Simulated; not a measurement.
# C₃H₁₂BNSi: one molecule under many settings

Aim: run C₃H₁₂BNSi under a spread of inputs, and see what each costs and gives.

Program: an electronic-structure code, Gaussian basis. Level of theory: the settings change from run to run. These are calculated values, not measurements.

1 further run of the same task is left out (it didn't finish). Runs told in other sessions of the task aren't counted.

## Step 1: The molecule

The geometry comes from an earlier relaxation with PBE0-D4 in a triple-zeta def2 set; it is a stationary point, not always the lowest conformer.

SMILES `BN([SiH3])C(C)C`, 18 atoms, charge 0, spin multiplicity 1.

Atoms are counted from 1 here; the program's logs count them from 0.

Bond lengths: B1–N2 1.396 Å, B1–H7 1.198 Å, B1–H8 1.199 Å, N2–Si3 1.745 Å, N2–C4 1.479 Å, Si3–H9 1.489 Å, Si3–H10 1.480 Å, Si3–H11 1.489 Å, C4–C5 1.519 Å, C4–C6 1.519 Å, C4–H12 1.099 Å, C5–H13 1.092 Å, C5–H14 1.092 Å, C5–H15 1.092 Å, C6–H16 1.092 Å, C6–H17 1.092 Å, C6–H18 1.092 Å. Angles: N2–B1–H7 118.9°, N2–B1–H8 120.6°, H7–B1–H8 120.5°, B1–N2–Si3 122.6°, B1–N2–C4 122.6°, Si3–N2–C4 114.8°, N2–Si3–H9 109.6°, N2–Si3–H10 109.6°, N2–Si3–H11 109.6°, H9–Si3–H10 110.4°, H9–Si3–H11 107.3°, H10–Si3–H11 110.4°, N2–C4–C5 111.1°, N2–C4–C6 111.1°, N2–C4–H12 107.0°, C5–C4–C6 112.3°, C5–C4–H12 107.5°, C6–C4–H12 107.5° and more.

## Step 2: SVWN5/def2-TZVPP

The input, in.yaml:

```yaml
crystal:
  periodic: [false, false, false]
  atoms:
    - {symbol: B, position_ang: [-0.163170, -1.691440, -0.760250]}
    - {symbol: N, position_ang: [0.437109, -0.640724, -0.064379]}
    - {symbol: Si, position_ang: [2.046657, -0.752051, 0.601535]}
    - {symbol: C, position_ang: [-0.241347, 0.653108, 0.165569]}
    - {symbol: C, position_ang: [-0.529213, 1.360574, -1.147090]}
    - {symbol: C, position_ang: [-1.491204, 0.474058, 1.009406]}
    - {symbol: H, position_ang: [0.447194, -2.710900, -0.909442]}
    - {symbol: H, position_ang: [-1.271659, -1.576506, -1.201694]}
    - {symbol: H, position_ang: [2.902646, 0.318932, 0.021049]}
    - {symbol: H, position_ang: [2.615226, -2.085372, 0.302955]}
    - {symbol: H, position_ang: [1.994775, -0.527775, 2.072458]}
    - {symbol: H, position_ang: [0.454620, 1.284436, 0.735633]}
    - {symbol: H, position_ang: [0.387800, 1.497787, -1.723780]}
    - {symbol: H, position_ang: [-1.228842, 0.777106, -1.749586]}
    - {symbol: H, position_ang: [-0.971663, 2.342563, -0.964240]}
    - {symbol: H, position_ang: [-1.948255, 1.442180, 1.226952]}
    - {symbol: H, position_ang: [-1.254075, -0.015589, 1.956155]}
    - {symbol: H, position_ang: [-2.224199, -0.138989, 0.480547]}
basis:
  gaussian: {orbitals: def2-TZVPP}
hamiltonian: {xc: {name: SVWN5}}
output: {forces: true}
```

On the command line:

```console
dft run in.yaml --threads 4 --pin off --events-out ev --progress --plain --max-ram 11315MiB
```

Log, shortened:

```text
Functional definition: SVWN5
  name "SVWN5"
  cite "Dirac, Proc. Camb. Phil. Soc. 26, 376 (1930) doi:10.1017/S0305004100016108"
  cite "Slater, Phys. Rev. 81, 385 (1951) doi:10.1103/PhysRev.81.385"
  cite "Vosko, Wilk & Nusair, Can. J. Phys. 58, 1200 (1980) doi:10.1139/p80-159"
[...]
1860 factors; their error is unknown
[...]
mean field -13271.19314332 eV, -487.7073524791 hartree, gradient 1.8e-5 eV, S^2 0.000000; 0 other end points of the search recorded, 0 dependent functions left out
[...]
reference -13271.19319572 eV, -487.7073544048 hartree; 28, 28 occupied and 337, 337 virtual orbitals, 1860 factors
Total energy: -13271.19319572 eV, -487.7073544048 hartree
Atom 0 at    -0.163170    -1.691440    -0.760250 Å, force     0.177729     0.281549     0.194296 eV/Å
Atom 1 at     0.437109    -0.640724    -0.064379 Å, force    -0.204000     0.008266    -0.087831 eV/Å
Atom 2 at     2.046657    -0.752051     0.601535 Å, force    -0.186078     0.019630    -0.073352 eV/Å
Atom 3 at    -0.241347     0.653108     0.165569 Å, force    -0.336361    -0.228222    -0.244256 eV/Å
Atom 4 at    -0.529213     1.360574    -1.147090 Å, force     0.121249    -0.256654     0.488657 eV/Å
Atom 5 at    -1.491204     0.474058     1.009406 Å, force     0.474286     0.067983    -0.300809 eV/Å
Atom 6 at     0.447194    -2.710900    -0.909442 Å, force     0.124896    -0.128908     0.003016 eV/Å
Atom 7 at    -1.271659    -1.576506    -1.201694 Å, force    -0.188521     0.088627    -0.048334 eV/Å
Atom 8 at     2.902646     0.318932     0.021049 Å, force     0.065794     0.127639    -0.065924 eV/Å
Atom 9 at     2.615226    -2.085372     0.302955 Å, force     0.030890    -0.157268    -0.051301 eV/Å
Atom 10 at     1.994775    -0.527775     2.072458 Å, force    -0.028616     0.038884     0.150638 eV/Å
Atom 11 at     0.454620     1.284436     0.735633 Å, force     0.231592     0.162021     0.170056 eV/Å
Atom 12 at     0.387800     1.497787    -1.723780 Å, force     0.244010     0.025250    -0.147882 eV/Å
Atom 13 at    -1.228842     0.777106    -1.749586 Å, force    -0.197589    -0.213762    -0.138538 eV/Å
Atom 14 at    -0.971663     2.342563    -0.964240 Å, force    -0.116397     0.242181     0.060373 eV/Å
Atom 15 at    -1.948255     1.442180     1.226952 Å, force    -0.108437     0.249736     0.042090 eV/Å
Atom 16 at    -1.254075    -0.015589     1.956155 Å, force     0.069564    -0.135419     0.241969 eV/Å
Atom 17 at    -2.224199    -0.138989     0.480547 Å, force    -0.174011    -0.191534    -0.192867 eV/Å
Dipole moment:    -0.016622     0.330327     0.127691 e Å
```

Wall time 1.6 s (4 threads of AMD EPYC 9R45, shared host).

Largest force 0.566 eV/Å, dipole 1.70 D.

## Step 3: B97/def2-SVPD

Options: multiplicity 3, atoms shaken by 0.03 Å, density fitting with def2-universal-jkfit, finite nuclei.

The input, in.yaml:

```yaml
crystal:
  periodic: [false, false, false]
  atoms:
    - {symbol: B, position_ang: [-0.209608, -1.741461, -0.781832]}
    - {symbol: N, position_ang: [0.444188, -0.658613, -0.092158]}
    - {symbol: Si, position_ang: [2.054533, -0.714535, 0.615777]}
    - {symbol: C, position_ang: [-0.254243, 0.654981, 0.187788]}
    - {symbol: C, position_ang: [-0.555401, 1.368708, -1.158422]}
    - {symbol: C, position_ang: [-1.448718, 0.505498, 1.009234]}
    - {symbol: H, position_ang: [0.470648, -2.684302, -0.900160]}
    - {symbol: H, position_ang: [-1.253135, -1.531720, -1.201303]}
    - {symbol: H, position_ang: [2.930604, 0.374046, 0.004327]}
    - {symbol: H, position_ang: [2.596371, -2.109377, 0.310081]}
    - {symbol: H, position_ang: [2.003931, -0.512546, 2.077963]}
    - {symbol: H, position_ang: [0.470906, 1.306345, 0.699201]}
    - {symbol: H, position_ang: [0.342617, 1.482301, -1.774614]}
    - {symbol: H, position_ang: [-1.231777, 0.837599, -1.756346]}
    - {symbol: H, position_ang: [-0.996598, 2.331496, -1.022925]}
    - {symbol: H, position_ang: [-1.920924, 1.428990, 1.266897]}
    - {symbol: H, position_ang: [-1.254664, -0.036085, 1.934639]}
    - {symbol: H, position_ang: [-2.196176, -0.158192, 0.440736]}
basis:
  gaussian: {orbitals: def2-SVPD, fitting: {mean_field: def2-universal-jkfit}, nuclear_model: gaussian}
magnetization: {spin_polarized: true, initial_magnetization: 2}
hamiltonian: {xc: {name: B97}}
```

The command is unchanged.

Log, shortened:

```text
Functional definition: B97
  name "B97"
  cite "Becke, J. Chem. Phys. 107, 8554 (1997) doi:10.1063/1.475007"
[...]
      + integral(e_c_pw_opposite_spin*poly(b97_u_opposite, cos0, cos1, cos2))
721 factors; integrals over basis functions are off by at most 3.5e-1 eV
[...]
mean field -13337.16486082 eV, -490.1317683801 hartree, gradient 2.9e-5 eV, S^2 2.007017; 6 other end points of the search recorded, 0 dependent functions left out
reference -13337.16490795 eV, -490.1317701119 hartree; 29, 27 occupied and 191, 193 virtual orbitals, 721 factors
Total energy: -13337.16490795 eV, -490.1317701119 hartree
```

It took 9 s on 4 threads of AMD EPYC 9R45, shared host.

⟨S²⟩ 2.007.

## Step 4: PBEsol/aug-cc-pVDZ

Options: atoms shaken by 0.03 Å, D3(BJ) with three-body dispersion, the search for lower states set to light.

The input, in.yaml:

```yaml
crystal:
  periodic: [false, false, false]
  atoms:
    - {symbol: B, position_ang: [-0.159028, -1.696589, -0.736683]}
    - {symbol: N, position_ang: [0.415070, -0.648617, -0.109260]}
    - {symbol: Si, position_ang: [2.004291, -0.674013, 0.617234]}
    - {symbol: C, position_ang: [-0.190649, 0.629856, 0.232351]}
    - {symbol: C, position_ang: [-0.558585, 1.361577, -1.160420]}
    - {symbol: C, position_ang: [-1.496665, 0.468502, 0.971872]}
    - {symbol: H, position_ang: [0.420856, -2.680036, -0.910703]}
    - {symbol: H, position_ang: [-1.246682, -1.594267, -1.197484]}
    - {symbol: H, position_ang: [2.891943, 0.337865, 0.046003]}
    - {symbol: H, position_ang: [2.595472, -2.114504, 0.304446]}
    - {symbol: H, position_ang: [2.042516, -0.498649, 2.114069]}
    - {symbol: H, position_ang: [0.404158, 1.293592, 0.729437]}
    - {symbol: H, position_ang: [0.358667, 1.510042, -1.737989]}
    - {symbol: H, position_ang: [-1.273973, 0.764560, -1.756851]}
    - {symbol: H, position_ang: [-0.958423, 2.355316, -0.987041]}
    - {symbol: H, position_ang: [-1.969425, 1.455034, 1.211540]}
    - {symbol: H, position_ang: [-1.216078, -0.020704, 1.987428]}
    - {symbol: H, position_ang: [-2.215451, -0.161136, 0.510127]}
basis:
  gaussian: {orbitals: aug-cc-pVDZ}
hamiltonian: {xc: {name: PBEsol}, dispersion: d3bjatm}
scf: {lower_state_search: light}
output: {forces: true}
```

Launched as before.

Log, shortened:

```text
Functional definition: PBEsol
  name "PBEsol"
  cite "Perdew et al., Phys. Rev. Lett. 100, 136406 (2008) doi:10.1103/PhysRevLett.100.136406"
  cite "Perdew, Burke & Ernzerhof, Phys. Rev. Lett. 77, 3865 (1996) doi:10.1103/PhysRevLett.77.3865"
  parent pbesol
[...]
2240 factors; their error is unknown
[...]
mean field -13300.50078890 eV, -488.7843885889 hartree, gradient 4.5e-5 eV, S^2 0.000000; 0 other end points of the search recorded, 0 dependent functions left out
[...]
reference -13300.50093273 eV, -488.7843938744 hartree; 28, 28 occupied and 222, 222 virtual orbitals, 2240 factors
Total energy: -13300.68296953 eV, -488.7910836037 hartree
Atom 0 at    -0.159028    -1.696589    -0.736683 Å, force    -1.302625    -0.565238    -1.034175 eV/Å
Atom 1 at     0.415070    -0.648617    -0.109260 Å, force     1.269197     1.788135     1.902458 eV/Å
[...]
Atom 8 at     2.891943     0.337865     0.046003 Å, force     0.379280     0.733323    -0.406893 eV/Å
Atom 9 at     2.595472    -2.114504     0.304446 Å, force    -0.321945     1.052939     0.233907 eV/Å
Atom 10 at     2.042516    -0.498649     2.114069 Å, force    -0.310823     0.127254     0.065171 eV/Å
Atom 11 at     0.404158     1.293592     0.729437 Å, force     2.530208     1.891600     1.891671 eV/Å
Atom 12 at     0.358667     1.510042    -1.737989 Å, force     0.420330    -0.093558    -0.358378 eV/Å
Atom 13 at    -1.273973     0.764560    -1.756851 Å, force     0.016861    -0.089952     0.146558 eV/Å
Atom 14 at    -0.958423     2.355316    -0.987041 Å, force    -0.466648     0.644141     0.259019 eV/Å
Atom 15 at    -1.969425     1.455034     1.211540 Å, force     0.212511    -0.293760    -0.138979 eV/Å
Atom 16 at    -1.216078    -0.020704     1.987428 Å, force    -0.626985     0.509845    -0.967396 eV/Å
Atom 17 at    -2.215451    -0.161136     0.510127 Å, force    -0.901189    -0.937665    -0.972750 eV/Å
Dipole moment:    -0.042177     0.402164     0.158198 e Å
```

Run time: 2.2 s. Hardware: 4 threads of AMD EPYC 9R45, shared host.

Largest force 6.723 eV/Å, dipole 2.09 D.

## Step 5: wB97X/cc-pVDZ

The input, in.yaml:

```yaml
crystal:
  periodic: [false, false, false]
  atoms:
    - {symbol: B, position_ang: [-0.163170, -1.691440, -0.760250]}
    - {symbol: N, position_ang: [0.437109, -0.640724, -0.064379]}
    - {symbol: Si, position_ang: [2.046657, -0.752051, 0.601535]}
    - {symbol: C, position_ang: [-0.241347, 0.653108, 0.165569]}
    - {symbol: C, position_ang: [-0.529213, 1.360574, -1.147090]}
    - {symbol: C, position_ang: [-1.491204, 0.474058, 1.009406]}
    - {symbol: H, position_ang: [0.447194, -2.710900, -0.909442]}
    - {symbol: H, position_ang: [-1.271659, -1.576506, -1.201694]}
    - {symbol: H, position_ang: [2.902646, 0.318932, 0.021049]}
    - {symbol: H, position_ang: [2.615226, -2.085372, 0.302955]}
    - {symbol: H, position_ang: [1.994775, -0.527775, 2.072458]}
    - {symbol: H, position_ang: [0.454620, 1.284436, 0.735633]}
    - {symbol: H, position_ang: [0.387800, 1.497787, -1.723780]}
    - {symbol: H, position_ang: [-1.228842, 0.777106, -1.749586]}
    - {symbol: H, position_ang: [-0.971663, 2.342563, -0.964240]}
    - {symbol: H, position_ang: [-1.948255, 1.442180, 1.226952]}
    - {symbol: H, position_ang: [-1.254075, -0.015589, 1.956155]}
    - {symbol: H, position_ang: [-2.224199, -0.138989, 0.480547]}
basis:
  gaussian: {orbitals: cc-pVDZ}
hamiltonian: {xc: {name: wB97X}}
```

The command is unchanged.

Log, shortened:

```text
Functional definition: wB97X
  name "wB97X"
  cite "Chai & Head-Gordon, J. Chem. Phys. 128, 084106 (2008) doi:10.1063/1.2834918"
  cite "Becke, J. Chem. Phys. 107, 8554 (1997) doi:10.1063/1.475007"
[...]
  # The coefficients of nought are those of the uniform gas.
[...]
      + exact_x_lr(omega)
[...]
      + integral(e_c_pw_opposite_spin*poly(b97_u_opposite, 1, cos1, cos2, cos3, cos4))
1842 factors; their error is unknown
495 factors; integrals over basis functions are off by at most 8.1e-6 eV
[...]
mean field -13350.38964462 eV, -490.6177702206 hartree, gradient 1.1e-5 eV, S^2 0.000000; 0 other end points of the search recorded, 0 dependent functions left out
reference -13350.38960736 eV, -490.6177688513 hartree; 28, 28 occupied and 120, 120 virtual orbitals, 1842 factors
Total energy: -13350.38960736 eV, -490.6177688513 hartree
```

Wall time 2 s (4 threads of AMD EPYC 9R45, shared host).

## Step 6: r2SCANh/6-31G*

in.yaml, as its differences from that of step 5:

```diff
@@ -22,3 +22,3 @@
 basis:
-  gaussian: {orbitals: cc-pVDZ}
-hamiltonian: {xc: {name: wB97X}}
+  gaussian: {orbitals: "6-31G*"}
+hamiltonian: {xc: {name: r2SCANh}}
```

Same command.

Log, shortened:

```text
Functional definition: r2SCANh
  name "r2SCANh"
  cite "Bursch, Neugebauer, Ehlert & Grimme, J. Chem. Phys. 156, 134105 (2022) doi:10.1063/5.0086040"
  cite "Furness, Kaplan, Ning, Perdew & Sun, J. Phys. Chem. Lett. 11, 8208 (2020) doi:10.1021/acs.jpclett.0c02405"
  cite "Furness, Kaplan, Ning, Perdew & Sun, J. Phys. Chem. Lett. 11, 9248 (2020) doi:10.1021/acs.jpclett.0c03077"
  parent r2scan
[...]
1259 factors; integrals over basis functions are off by at most 8.5e-4 eV
[...]
mean field -13346.77992295 eV, -490.4851153961 hartree, gradient 6.9e-5 eV, S^2 0.000000; 0 other end points of the search recorded, 0 dependent functions left out
reference -13346.77993253 eV, -490.4851157482 hartree; 28, 28 occupied and 90, 90 virtual orbitals, 1259 factors
Total energy: -13346.77993253 eV, -490.4851157482 hartree
```

It took 1.2 s on 4 threads of AMD EPYC 9R45, shared host.

## Step 7: B2PLYP/ANO-RCC-VTZP

in.yaml, as its differences from that of step 6:

```diff
@@ -22,3 +22,4 @@
 basis:
-  gaussian: {orbitals: "6-31G*"}
-hamiltonian: {xc: {name: r2SCANh}}
+  gaussian: {orbitals: ANO-RCC-VTZP}
+hamiltonian: {xc: {name: B2PLYP}}
+output: {forces: true}
```

Same command.

Log:

```text
Functional definition: B2PLYP
  name "B2PLYP"
  cite "Grimme, J. Chem. Phys. 124, 034108 (2006) doi:10.1063/1.2148954"
  cite "Becke, Phys. Rev. A 38, 3098 (1988) doi:10.1103/PhysRevA.38.3098"
  cite "Lee, Yang & Parr, Phys. Rev. B 37, 785 (1988) doi:10.1103/PhysRevB.37.785"
  parameter a = 0.53
  parameter c = 0.27
  exchange = (1 - a)*b88_x + a*exact_x
  correlation = (1 - c)*lyp_c + c*(mp2_os + mp2_ss)
1996 factors; integrals over basis functions are off by at most 1.2e-3 eV
mean field evaluation 1: about -13348.1828 eV, gradient 5.8e1 eV
mean field evaluation 2: about -13348.7271 eV, gradient 5.8e1 eV
mean field evaluation 4: about -13355.9726 eV, gradient 9.5e0 eV
mean field evaluation 8: about -13356.1631 eV, gradient 5.8e-1 eV
mean field evaluation 16: about -13356.1638 eV, gradient 8.6e-5 eV
mean field -13356.16381607 eV, -490.8299671077 hartree, gradient 1.7e-6 eV, S^2 0.000000; 0 other end points of the search recorded, 0 dependent functions left out
10 core orbitals not correlated: weight in the atoms' cores, before any rotation towards them, 1.000 or more for the frozen orbitals, at most 0.000 for the correlated occupied ones
reference -13356.16403522 eV, -490.8299751613 hartree; 18, 18 occupied and 324, 324 virtual orbitals, 1996 factors
second order -32.41632779 eV of doubles, -0.00000000 eV of singles
the calculation of the forces begins
Total energy: -13364.91644372 eV, -491.1516202411 hartree
Relativity: scalar
Atom 0 at    -0.163170    -1.691440    -0.760250 Å, force    -0.154056    -0.256823    -0.172860 eV/Å
Atom 1 at     0.437109    -0.640724    -0.064379 Å, force     0.050441    -0.090149    -0.015462 eV/Å
Atom 2 at     2.046657    -0.752051     0.601535 Å, force     0.365303    -0.052822     0.141133 eV/Å
Atom 3 at    -0.241347     0.653108     0.165569 Å, force     0.097268     0.248098     0.144697 eV/Å
Atom 4 at    -0.529213     1.360574    -1.147090 Å, force    -0.064605     0.121839    -0.239252 eV/Å
Atom 5 at    -1.491204     0.474058     1.009406 Å, force    -0.234063    -0.034474     0.141688 eV/Å
Atom 6 at     0.447194    -2.710900    -0.909442 Å, force    -0.095445     0.135768     0.014461 eV/Å
Atom 7 at    -1.271659    -1.576506    -1.201694 Å, force     0.159363    -0.029561     0.056300 eV/Å
Atom 8 at     2.902646     0.318932     0.021049 Å, force    -0.089461    -0.108550     0.060820 eV/Å
Atom 9 at     2.615226    -2.085372     0.302955 Å, force    -0.055048     0.143727     0.034783 eV/Å
Atom 10 at     1.994775    -0.527775     2.072458 Å, force     0.005933    -0.020204    -0.151197 eV/Å
Atom 11 at     0.454620     1.284436     0.735633 Å, force    -0.094970    -0.065906    -0.069200 eV/Å
Atom 12 at     0.387800     1.497787    -1.723780 Å, force    -0.093199    -0.008859     0.053978 eV/Å
Atom 13 at    -1.228842     0.777106    -1.749586 Å, force     0.074632     0.071957     0.061126 eV/Å
Atom 14 at    -0.971663     2.342563    -0.964240 Å, force     0.043047    -0.086625    -0.019604 eV/Å
Atom 15 at    -1.948255     1.442180     1.226952 Å, force     0.040469    -0.088734    -0.014658 eV/Å
Atom 16 at    -1.254075    -0.015589     1.956155 Å, force    -0.028466     0.050665    -0.091399 eV/Å
Atom 17 at    -2.224199    -0.138989     0.480547 Å, force     0.072859     0.070654     0.064643 eV/Å
Dipole moment:    -0.029433     0.307246     0.112564 e Å
```

It took 32 s on 4 threads of AMD EPYC 9R45, shared host; peak memory 2.1 GiB.

Largest force 0.395 eV/Å, dipole 1.58 D.

## Step 8: revPBE0/x2c-TZVPPall

Set apart from the defaults: atoms shaken by 0.15 Å.

The input, in.yaml:

```yaml
crystal:
  periodic: [false, false, false]
  atoms:
    - {symbol: B, position_ang: [-0.261630, -1.739274, -0.651188]}
    - {symbol: N, position_ang: [0.605619, -0.871040, -0.038659]}
    - {symbol: Si, position_ang: [2.085195, -0.734440, 0.509382]}
    - {symbol: C, position_ang: [-0.134840, 0.911444, -0.111444]}
    - {symbol: C, position_ang: [-0.242983, 1.233779, -1.021493]}
    - {symbol: C, position_ang: [-1.379276, 0.531586, 1.019545]}
    - {symbol: H, position_ang: [0.433241, -2.809870, -0.764911]}
    - {symbol: H, position_ang: [-1.332218, -1.576638, -1.186678]}
    - {symbol: H, position_ang: [3.000199, 0.291815, 0.022043]}
    - {symbol: H, position_ang: [2.680130, -2.098835, 0.300644]}
    - {symbol: H, position_ang: [2.041859, -0.210242, 2.244979]}
    - {symbol: H, position_ang: [0.260218, 1.527952, 0.596205]}
    - {symbol: H, position_ang: [0.342483, 1.693951, -1.830505]}
    - {symbol: H, position_ang: [-1.386263, 0.854334, -1.725725]}
    - {symbol: H, position_ang: [-1.031490, 2.400492, -0.990610]}
    - {symbol: H, position_ang: [-1.660870, 1.564327, 1.304515]}
    - {symbol: H, position_ang: [-1.255733, 0.059202, 2.032166]}
    - {symbol: H, position_ang: [-2.287895, -0.040809, 0.547144]}
basis:
  gaussian: {orbitals: x2c-TZVPPall}
hamiltonian: {xc: {name: revPBE0}}
output: {forces: true}
```

Same command.

Log, shortened:

```text
Functional definition: revPBE0
  name "revPBE0"
  cite "Zhang & Yang, Phys. Rev. Lett. 80, 890 (1998) doi:10.1103/PhysRevLett.80.890"
  cite "Adamo & Barone, J. Chem. Phys. 110, 6158 (1999) doi:10.1063/1.478522"
  cite "Perdew, Burke & Ernzerhof, Phys. Rev. Lett. 77, 3865 (1996) doi:10.1103/PhysRevLett.77.3865"
[...]
1875 factors; their error is unknown
[...]
mean field -13352.13372154 eV, -490.6818638651 hartree, gradient 1.8e-5 eV, S^2 0.000000; 0 other end points of the search recorded, 0 dependent functions left out
[...]
reference -13352.13377262 eV, -490.6818657426 hartree; 28, 28 occupied and 337, 337 virtual orbitals, 1875 factors
Total energy: -13352.13377262 eV, -490.6818657426 hartree
Relativity: scalar
Atom 0 at    -0.261630    -1.739274    -0.651188 Å, force     1.927618    -1.994892    -0.637988 eV/Å
[...]
Atom 8 at     3.000199     0.291815     0.022043 Å, force     0.080099     0.426435    -0.631588 eV/Å
Atom 9 at     2.680130    -2.098835     0.300644 Å, force     0.247450     0.273250     0.324973 eV/Å
Atom 10 at     2.041859    -0.210242     2.244979 Å, force     0.085431    -0.985804    -2.505693 eV/Å
Atom 11 at     0.260218     1.527952     0.596205 Å, force     3.136215     0.853916     2.350946 eV/Å
Atom 12 at     0.342483     1.693951    -1.830505 Å, force     0.635285    -0.583307     0.529677 eV/Å
Atom 13 at    -1.386263     0.854334    -1.725725 Å, force     2.891042     0.045164     1.102934 eV/Å
Atom 14 at    -1.031490     2.400492    -0.990610 Å, force     1.631566    -2.169908     0.183092 eV/Å
Atom 15 at    -1.660870     1.564327     1.304515 Å, force    -0.523441    -0.318881    -0.384246 eV/Å
Atom 16 at    -1.255733     0.059202     2.032166 Å, force     1.169517     0.031485    -1.296106 eV/Å
Atom 17 at    -2.287895    -0.040809     0.547144 Å, force     1.758638     1.312177     0.384653 eV/Å
Dipole moment:    -0.344214     0.677986    -0.152944 e Å
```

Run time: 4.5 s. Hardware: 4 threads of AMD EPYC 9R45, shared host; peak memory 1.6 GiB.

Largest force 72.210 eV/Å, dipole 3.73 D.

(Part 1 of 2 ends here.)
